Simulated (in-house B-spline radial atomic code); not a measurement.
# Cm⁴⁷⁺: binding energies from hole states

How much more does a second hole in Cm⁴⁷⁺ cost because of the first?

The numbers are computed with in-house B-spline radial atomic code version 1 (Dirac-Hartree-Fock, average of configuration, Fermi nucleus, basis-set limit), except any that are marked as measured or tabulated.

### Step 1. Starting point

| Item | Value |
| --- | --- |
| element | curium (Z = 96) |
| charge | +47 |
| electrons | 49 |
| configuration | [Kr] 4d10 4f3 |
| Hamiltonian | Dirac-Coulomb |
| nucleus | Fermi, rms radius 5.815 fm |

Outer shells as boxes (Hund's rule):

[Kr] 4d10 4f3
```
[Kr] core
4d [↑↓][↑↓][↑↓][↑↓][↑↓]
4f [↑ ][↑ ][↑ ][  ][  ][  ][  ]
```

The boxes only draw the lowest term's filling; these runs average over all states of the configuration.

Input settings:

```ini
Z = 96
electrons = 49.0
configuration = [Kr] 4d10 4f3
hamiltonian = dirac
method = hf
spin_polarised = False
nucleus = fermi
rms_radius = 5.815319278795736
mass_number = 247
atomic_mass = 247.070352678
speed_of_light = 137.035999084
```

The reference is known from an earlier run: -29895.624665 hartree in all. Up to eight levels, counted from the top:

```csv
orbital,occupation,energy (eV),<r> (bohr)
3d5/2,6,-6163.14,0.1320
4s1/2,2,-3631.21,0.2851
4p1/2,2,-3449.98,0.2811
4p3/2,4,-3104.04,0.3104
4d3/2,4,-2819.22,0.3000
4d5/2,6,-2752.48,0.3083
4f5/2,1.28571,-2427.56,0.2808
4f7/2,1.71429,-2408.07,0.2844
```

Single holes known from earlier runs (ΔSCF): 1s 131265.2 eV, 2p1/2 25948.7 eV, 2p3/2 21210.6 eV, 3p1/2 8109.98 eV, 3p3/2 6981.08 eV, 3d3/2 6371.53 eV, 3d5/2 6149.99 eV, 4s 3628.87 eV.

### Step 2. The 3p3/2 and 3d5/2 holes

In configurations, a minus sign after the shell means j = l − 1/2 and a plus sign j = l + 1/2; the count of electrons follows.

The settings differ from step 1 so:

```diff
@@ -1,4 +1,4 @@
 Z = 96
-electrons = 49.0
-configuration = [Kr] 4d10 4f3
+electrons = 47.0
+configuration = 1s2 2s2 2p6 3s2 3p-2 3p+3 3d-4 3d+5 4s2 4p6 4d10 4f3
 hamiltonian = dirac
```

Main fields of the result record, rounded:

```text
status: converged
scf [iteration, energy, orbital gradient]:
  - [1, -29260.4779747, 11.6]
  - [2, -29402.9848867, 1.81]
  - [3, -29407.1043268, 0.733]
  - [4, -29407.7970105, 0.297]
  - [5, -29407.9314686, 0.0559]
  - [6, -29407.936152, 0.00061]
  - [7, -29407.9361526, 2.16e-05]
  - [8, -29407.9361526, 1.88e-07]
energy [hartree]: {"total": -29407.9361526, "kinetic": 37263.7125761, "nuclear": -72632.5469844, "coulomb": 6349.81385884, "exact_exchange": -388.915603147}
breit [hartree]: {"gaunt": 47.3009, "retardation": -4.868553, "frequency_dependence": -1.179977}
qed [hartree]: {"self_energy": 40.75934, "uehling": -10.89743, "wichmann_kroll": 0.6078364}
recoil [hartree]: 0.03805658
total_with_corrections [hartree]: -29336.1759859
orbitals [hartree, bohr; first row names the columns]:
  - ["name", "occ", "eps", "<r>"]
  - ["1s1/2", 2.0, -4841.7682, 0.012806]
  - ["2s1/2", 2.0, -1000.9896, 0.052831]
  - ["2p1/2", 2.0, -969.40943, 0.042563]
  - ["2p3/2", 4.0, -794.33519, 0.053313]
  - ["3s1/2", 2.0, -323.25867, 0.13633]
  - ["3p1/2", 2.0, -309.61489, 0.12765]
  - ["3p3/2", 3.0, -267.22141, 0.14648]
  - ["3d3/2", 4.0, -245.97778, 0.12535]
  - ["3d5/2", 5.0, -237.35483, 0.13131]
  - ["4s1/2", 2.0, -140.42695, 0.28113]
  - ["4p1/2", 2.0, -133.90644, 0.27661]
  - ["4p3/2", 4.0, -120.6064, 0.30481]
  - ["4d3/2", 4.0, -110.45688, 0.29344]
  - ["4d5/2", 6.0, -107.80343, 0.3011]
  - ["4f5/2", 1.2857, -96.365469, 0.27215]
  - ["4f7/2", 1.7143, -95.449142, 0.27617]
sum_r [bohr^k]: {"-1": 756.7955, "1": 8.693342, "2": 2.404018}
energy_minus_base [hartree]: 487.688513
energy_minus_base_with_corrections [hartree]: 486.871727
```

Run time: 0.74 s. Hardware: 1 thread, shared host.

energy_minus_base is the energy less that of the reference run.

Radial density 4πr²n(r) and radial functions P(r) = rR(r):

```csv
r (bohr),4πr²n,3p3/2,3d5/2,4f7/2
0.00107,31.42,0.0157,0.0001,0.0000
0.00154,48.51,0.0303,0.0002,0.0000
0.00221,71.61,0.0577,0.0007,0.0000
0.00318,100.1,0.1088,0.0019,0.0000
0.00458,129.1,0.2012,0.0054,0.0000
0.00658,149.0,0.3591,0.0145,0.0001
0.00947,150.6,0.6146,0.0384,0.0005
0.0136,136.8,0.9809,0.0973,0.0017
0.0196,133.7,1.4180,0.2358,0.0064
0.0282,162.6,1.7299,0.5279,0.0221
0.0405,185.3,1.5378,1.0598,0.0707
0.0583,159.4,0.4413,1.8454,0.2060
0.0838,155.3,-1.3858,2.6188,0.5194
0.121,158.9,-2.7730,2.8097,1.0941
0.173,91.29,-2.4846,2.0628,1.7642
0.249,96.21,-1.1174,0.8934,2.0482
0.359,64.91,-0.2228,0.1926,1.4971
0.516,8.495,-0.0181,0.0190,0.5799
0.742,0.1338,-0.0007,0.0010,0.0893
1.07,0.0001142,0.0000,0.0000,0.0035
```

On the record's full grid the radial density has clear maxima near r = 0.0079, 0.041, 0.10, 0.25 bohr.

X-ray form factor of the spherical density:

```csv
sinθ/λ (1/Å),f (electrons)
0,47.000
0.1,46.823
0.2,46.299
0.3,45.445
0.4,44.289
0.6,41.223
0.8,37.466
1,33.415
1.4,25.795
1.8,20.113
2.5,14.850
4,9.654
6,5.494
```

### Step 3. The 3p1/2 and 4s holes

The settings differ from step 2 so:

```diff
@@ -2,3 +2,3 @@
 electrons = 47.0
-configuration = 1s2 2s2 2p6 3s2 3p-2 3p+3 3d-4 3d+5 4s2 4p6 4d10 4f3
+configuration = 1s2 2s2 2p6 3s2 3p-1 3p+4 3d10 4s1 4p6 4d10 4f3
 hamiltonian = dirac
```

From the record:

```text
status: converged
scf [iteration, energy, orbital gradient]:
  - [1, -29314.0639546, 12.7]
  - [2, -29455.4627802, 1.93]
  - [3, -29459.8464357, 0.773]
  - [4, -29460.5731318, 0.311]
  - [5, -29460.7116689, 0.0599]
  - [6, -29460.7167788, 0.000695]
  - [7, -29460.7167797, 2.03e-05]
  - [8, -29460.7167797, 2.06e-07]
energy [hartree]: {"total": -29460.7167797, "kinetic": 37139.5836274, "nuclear": -72624.1140006, "coulomb": 6414.7459804, "exact_exchange": -390.932386845}
breit [hartree]: {"gaunt": 47.0594, "retardation": -4.895023, "frequency_dependence": -1.263449}
qed [hartree]: {"self_energy": 40.54237, "uehling": -10.80822, "wichmann_kroll": 0.6027463}
recoil [hartree]: 0.03814374
total_with_corrections [hartree]: -29389.4408074
orbitals [hartree, bohr; first row names the columns]:
  - ["name", "occ", "eps", "<r>"]
  - ["1s1/2", 2.0, -4840.4498, 0.012805]
  - ["2s1/2", 2.0, -998.5287, 0.052833]
  - ["2p1/2", 2.0, -966.53161, 0.042601]
  - ["2p3/2", 4.0, -792.19024, 0.053283]
  - ["3s1/2", 2.0, -321.52692, 0.13673]
  - ["3p1/2", 1.0, -308.09541, 0.12834]
  - ["3p3/2", 4.0, -265.73317, 0.14633]
  - ["3d3/2", 4.0, -243.57607, 0.12576]
  - ["3d5/2", 6.0, -235.74566, 0.13111]
  - ["4s1/2", 1.0, -139.96254, 0.28187]
  - ["4p1/2", 2.0, -132.90688, 0.27756]
  - ["4p3/2", 4.0, -119.95213, 0.30645]
  - ["4d3/2", 4.0, -109.80559, 0.29496]
  - ["4d5/2", 6.0, -107.27309, 0.303]
  - ["4f5/2", 1.2857, -95.676801, 0.2744]
  - ["4f7/2", 1.7143, -94.968544, 0.27769]
sum_r [bohr^k]: {"-1": 756.706, "1": 8.59593, "2": 2.360819}
energy_minus_base [hartree]: 434.907886
energy_minus_base_with_corrections [hartree]: 433.606905
```

Run time: 0.7 s. Hardware: 1 thread, shared host.

### Step 4. The 2p3/2 and 3d3/2 holes

The settings differ from step 3 so:

```diff
@@ -2,3 +2,3 @@
 electrons = 47.0
-configuration = 1s2 2s2 2p6 3s2 3p-1 3p+4 3d10 4s1 4p6 4d10 4f3
+configuration = 1s2 2s2 2p-2 2p+3 3s2 3p6 3d-3 3d+6 4s2 4p6 4d10 4f3
 hamiltonian = dirac
```

From the record:

```text
status: converged
scf [iteration, energy, orbital gradient]:
  - [1, -28709.0098438, 11.7]
  - [2, -28868.5488647, 1.92]
  - [3, -28873.5337142, 0.772]
  - [4, -28874.3631049, 0.312]
  - [5, -28874.5219181, 0.0583]
  - [6, -28874.5276839, 0.000532]
  - [7, -28874.5276844, 2.53e-05]
  - [8, -28874.5276844, 1.77e-07]
energy [hartree]: {"total": -28874.5276844, "kinetic": 36711.8985862, "nuclear": -71429.4269027, "coulomb": 6217.81922905, "exact_exchange": -374.818596994}
breit [hartree]: {"gaunt": 44.79802, "retardation": -4.491307, "frequency_dependence": -0.9884235}
qed [hartree]: {"self_energy": 40.6109, "uehling": -10.91135, "wichmann_kroll": 0.6084159}
recoil [hartree]: 0.03888077
total_with_corrections [hartree]: -28804.8625506
orbitals [hartree, bohr; first row names the columns]:
  - ["name", "occ", "eps", "<r>"]
  - ["1s1/2", 2.0, -4853.7923, 0.012802]
  - ["2s1/2", 2.0, -1007.4424, 0.052696]
  - ["2p1/2", 2.0, -977.87202, 0.042399]
  - ["2p3/2", 3.0, -802.2525, 0.053279]
  - ["3s1/2", 2.0, -325.58725, 0.13573]
  - ["3p1/2", 2.0, -311.5155, 0.12697]
  - ["3p3/2", 4.0, -269.00954, 0.14508]
  - ["3d3/2", 3.0, -248.10769, 0.12499]
  - ["3d5/2", 6.0, -239.42004, 0.12979]
  - ["4s1/2", 2.0, -140.8889, 0.28024]
  - ["4p1/2", 2.0, -134.39257, 0.27559]
  - ["4p3/2", 4.0, -121.07165, 0.30412]
  - ["4d3/2", 4.0, -110.83042, 0.29176]
  - ["4d5/2", 6.0, -108.24296, 0.30037]
  - ["4f5/2", 1.2857, -96.339936, 0.27186]
  - ["4f7/2", 1.7143, -95.65177, 0.27503]
sum_r [bohr^k]: {"-1": 744.2633, "1": 8.753469, "2": 2.407096}
energy_minus_base [hartree]: 1021.09698
energy_minus_base_with_corrections [hartree]: 1018.18516
```

It took 0.7 s on 1 thread, shared host.

### Step 5. The 2p3/2 and 2p1/2 holes

The settings differ from step 4 so:

```diff
@@ -2,3 +2,3 @@
 electrons = 47.0
-configuration = 1s2 2s2 2p-2 2p+3 3s2 3p6 3d-3 3d+6 4s2 4p6 4d10 4f3
+configuration = 1s2 2s2 2p-1 2p+3 3s2 3p6 3d10 4s2 4p6 4d10 4f3
 hamiltonian = dirac
```

From the record:

```text
status: converged
scf [iteration, energy, orbital gradient]:
  - [1, -27962.8220637, 12.1]
  - [2, -28140.0227131, 1.78]
  - [3, -28146.041764, 0.7]
  - [4, -28147.0301015, 0.279]
  - [5, -28147.2159978, 0.0573]
  - [6, -28147.2231401, 0.000523]
  - [7, -28147.2231405, 2.15e-05]
  - [8, -28147.2231405, 2.55e-07]
energy [hartree]: {"total": -28147.2231405, "kinetic": 35466.6188722, "nuclear": -69337.5509645, "coulomb": 6080.91261861, "exact_exchange": -357.203666869}
breit [hartree]: {"gaunt": 40.40731, "retardation": -4.053755, "frequency_dependence": -1.002096}
qed [hartree]: {"self_energy": 40.29302, "uehling": -10.80679, "wichmann_kroll": 0.6010711}
recoil [hartree]: 0.04083249
total_with_corrections [hartree]: -28081.74355
orbitals [hartree, bohr; first row names the columns]:
  - ["name", "occ", "eps", "<r>"]
  - ["1s1/2", 2.0, -4872.1882, 0.012792]
  - ["2s1/2", 2.0, -1014.5648, 0.052513]
  - ["2p1/2", 1.0, -989.13411, 0.042379]
  - ["2p3/2", 3.0, -810.16944, 0.052992]
  - ["3s1/2", 2.0, -327.33579, 0.13516]
  - ["3p1/2", 2.0, -313.63615, 0.12621]
  - ["3p3/2", 4.0, -270.62846, 0.14432]
  - ["3d3/2", 4.0, -249.60168, 0.12361]
  - ["3d5/2", 6.0, -240.838, 0.12897]
  - ["4s1/2", 2.0, -141.30678, 0.27944]
  - ["4p1/2", 2.0, -134.82742, 0.27469]
  - ["4p3/2", 4.0, -121.48869, 0.30309]
  - ["4d3/2", 4.0, -111.22368, 0.29121]
  - ["4d5/2", 6.0, -108.56787, 0.29937]
  - ["4f5/2", 1.2857, -96.448095, 0.27114]
  - ["4f7/2", 1.7143, -95.633619, 0.27481]
sum_r [bohr^k]: {"-1": 722.4717, "1": 8.801582, "2": 2.405923}
energy_minus_base [hartree]: 1748.40152
energy_minus_base_with_corrections [hartree]: 1741.30416
```

Run time: 0.74 s. Hardware: 1 thread, shared host.

### Step 6. The 1s and 1s holes

The settings differ from step 5 so:

```diff
@@ -2,3 +2,3 @@
 electrons = 47.0
-configuration = 1s2 2s2 2p-1 2p+3 3s2 3p6 3d10 4s2 4p6 4d10 4f3
+configuration = 2s2 2p6 3s2 3p6 3d10 4s2 4p6 4d10 4f3
 hamiltonian = dirac
```

From the record:

```text
status: converged
scf [iteration, energy, orbital gradient]:
  - [1, -19981.3517472, 12.1]
  - [2, -20170.2340904, 1.63]
  - [3, -20176.8149305, 0.658]
  - [4, -20177.8898131, 0.264]
  - [5, -20178.0907803, 0.052]
  - [6, -20178.0986327, 0.000383]
  - [7, -20178.0986329, 1.8e-05]
  - [8, -20178.0986329, 2.76e-07]
energy [hartree]: {"total": -20178.0986329, "kinetic": 24242.6026572, "nuclear": -49987.3699447, "coulomb": 5894.0547911, "exact_exchange": -327.386136536}
breit [hartree]: {"gaunt": 16.16219, "retardation": -1.609451, "frequency_dependence": -0.08848294}
qed [hartree]: {"self_energy": 10.65397, "uehling": -2.372579, "wichmann_kroll": 0.1321349}
recoil [hartree]: 0.03148699
total_with_corrections [hartree]: -20155.1893637
orbitals [hartree, bohr; first row names the columns]:
  - ["name", "occ", "eps", "<r>"]
  - ["2s1/2", 2.0, -1027.9999, 0.051993]
  - ["2p1/2", 2.0, -1007.748, 0.041441]
  - ["2p3/2", 4.0, -819.72614, 0.052234]
  - ["3s1/2", 2.0, -329.68221, 0.13431]
  - ["3p1/2", 2.0, -317.59053, 0.12493]
  - ["3p3/2", 4.0, -272.53392, 0.14355]
  - ["3d3/2", 4.0, -250.13248, 0.1231]
  - ["3d5/2", 6.0, -241.10856, 0.12861]
  - ["4s1/2", 2.0, -141.99927, 0.27815]
  - ["4p1/2", 2.0, -135.94829, 0.27255]
  - ["4p3/2", 4.0, -122.05368, 0.30173]
  - ["4d3/2", 4.0, -111.39491, 0.29058]
  - ["4d5/2", 6.0, -108.65721, 0.29897]
  - ["4f5/2", 1.2857, -96.307901, 0.27151]
  - ["4f7/2", 1.7143, -95.497505, 0.27518]
sum_r [bohr^k]: {"-1": 520.7473, "1": 8.83785, "2": 2.396376}
energy_minus_base [hartree]: 9717.52603
energy_minus_base_with_corrections [hartree]: 9667.85835
```

Wall time 0.64 s (1 thread, shared host).

### Step 7. Binding energies

| two holes | ΔSCF (eV) | less the two single holes (eV) |
| --- | --- | --- |
| 3p3/2 and 3d5/2 | 13270.7 | 139.62 |
| 3p1/2 and 4s | 11834.4 | 95.59 |
| 2p3/2 and 3d3/2 | 27785.5 | 203.37 |
| 2p3/2 and 2p1/2 | 47576.4 | 417.21 |
| 1s and 1s | 264427.4 | 1896.98 |

**Reading.** Two holes cost more than the sum of each, because the second electron leaves a more charged ion. The excess runs from 95.6 eV (3p1/2 and 4s) to 1897.0 eV (1s and 1s); it tends to be largest where both holes are compact. Values are for the free ion, measured from the vacuum level.
